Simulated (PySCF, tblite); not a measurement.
# TMS-CHF2: infrared bands and NMR shifts

Aim: predict the infrared bands and NMR shifts of TMS-CHF2 (`C[Si](C)(C)C(F)F`).

Programs: tblite 0.8.0 and PySCF 2.14.0, with density-fitted response routines of our own. Each step states its level of theory. These are calculated values for one molecule in the gas phase, unless marked as measured. Atoms count from 0, in the outputs and in this text.

**1. The molecule as given**

17 atoms, charge 0, multiplicity 1; geometry from: GFN2-xTB.

Bonds of the start (Å): C0–Si1 1.90, Si1–C2 1.90, Si1–C3 1.90, Si1–C4 1.95, C4–F5 1.37, C4–F6 1.37, C0–H7 1.09, C0–H8 1.09, C0–H9 1.09, C2–H10 1.09, C2–H11 1.09, C2–H12 1.09, C3–H13 1.09, C3–H14 1.09, C3–H15 1.09, C4–H16 1.10.

**2. Infrared spectrum with GFN2-xTB**

The job: settings as JSON, then the geometry in Å.

```
{"job": {"kind": "ir", "xc": "GFN2-xTB", "basis": "xTB"}, "charge": 0, "multiplicity": 1}
C      1.640387    -0.846802    -0.530200
Si    -0.037457    -0.075038    -0.083707
C     -1.242948    -1.328353     0.687493
C     -0.814566     0.888520    -1.528218
C      0.321131     1.247621     1.308714
F      1.202690     2.192419     0.868407
F      0.912087     0.666865     2.393619
H      2.096932    -1.317449     0.336420
H      1.538984    -1.603121    -1.302795
H      2.332148    -0.091826    -0.893998
H     -1.491424    -2.113340    -0.019545
H     -2.172979    -0.857449     0.993441
H     -0.811757    -1.801882     1.564764
H     -1.039392     0.227495    -2.359116
H     -1.741814     1.373662    -1.236360
H     -0.142379     1.659361    -1.893995
H     -0.556641     1.791347     1.685164
```

**Question.** This job is followed by: GIAO PBE0/pcSseg-1 NMR shielding, non-relativistic, gas phase. Predict these results of the whole session: strongest single infrared mode (GFN2-xTB); zero-point energy (GFN2-xTB); 13C shifts against TMS (PBE0/pcSseg-1, means over atoms taken as alike); 1H shifts against TMS (PBE0/pcSseg-1, means over atoms taken as alike); 29Si shifts against TMS (PBE0/pcSseg-1); 19F shifts against CFCl3 (PBE0/pcSseg-1, means over atoms taken as alike).

**Answer**, as computed:

```
                                                                 quantity                    value
                                strongest single infrared mode (GFN2-xTB)     874 cm⁻¹, 233 km/mol
                                             zero-point energy (GFN2-xTB)            82.5 kcal/mol
  13C shifts against TMS (PBE0/pcSseg-1, means over atoms taken as alike)          128.9, -4.9 ppm
   1H shifts against TMS (PBE0/pcSseg-1, means over atoms taken as alike)           6.16, 0.17 ppm
                                  29Si shifts against TMS (PBE0/pcSseg-1)                 -1.3 ppm
19F shifts against CFCl3 (PBE0/pcSseg-1, means over atoms taken as alike)               -162.1 ppm
                                 measured, and computed on the same scale  F5 δ -140.0, -162.1 ppm
```

In words: All 45 modes are real, so the xTB geometry is a minimum. The strongest single mode, at 874 cm⁻¹, has its largest shares on H13, H10, H8 and Si1 (the list is cut at 4 atoms). GFN2-xTB is a fitted tight-binding method: band positions and strengths are rough. Its intensities can rank the bands wrongly. The most deshielded hydrogen is H16 (hydrogen on an sp3 CH bonded to 2 F and Si), at 6.16 ppm: its carbon carries F, hence the downfield position. At PBE0/pcSseg-1: The widest tensor belongs to F5, F6: span 265 ppm, with a paramagnetic part of -141 ppm. The one measured 19F shift is missed by -22.1 ppm (computed less measured, unscaled). Vibration, temperature and solvent are missing from the calculation, and it holds one conformer, so part of the miss against the measured shifts is not the functional's.

**Sources of the measured values.**

From G. Saielli, R. Bini, A. Bagno, Computational 19F NMR. 2. Organic compounds, RSC Adv. 2014, ESI (exp. from Berger-Braun-Kalinowski 1994 and Everett 1995): 19F shift of F5, F6 against CFCl3 (phase not stated) -140 ppm.

Time and hardware: one of the runs behind this, the PBE0/pcSseg-1 NMR shielding run (17 atoms in its input), took 25 s (wall time) on one thread (processor not recorded).
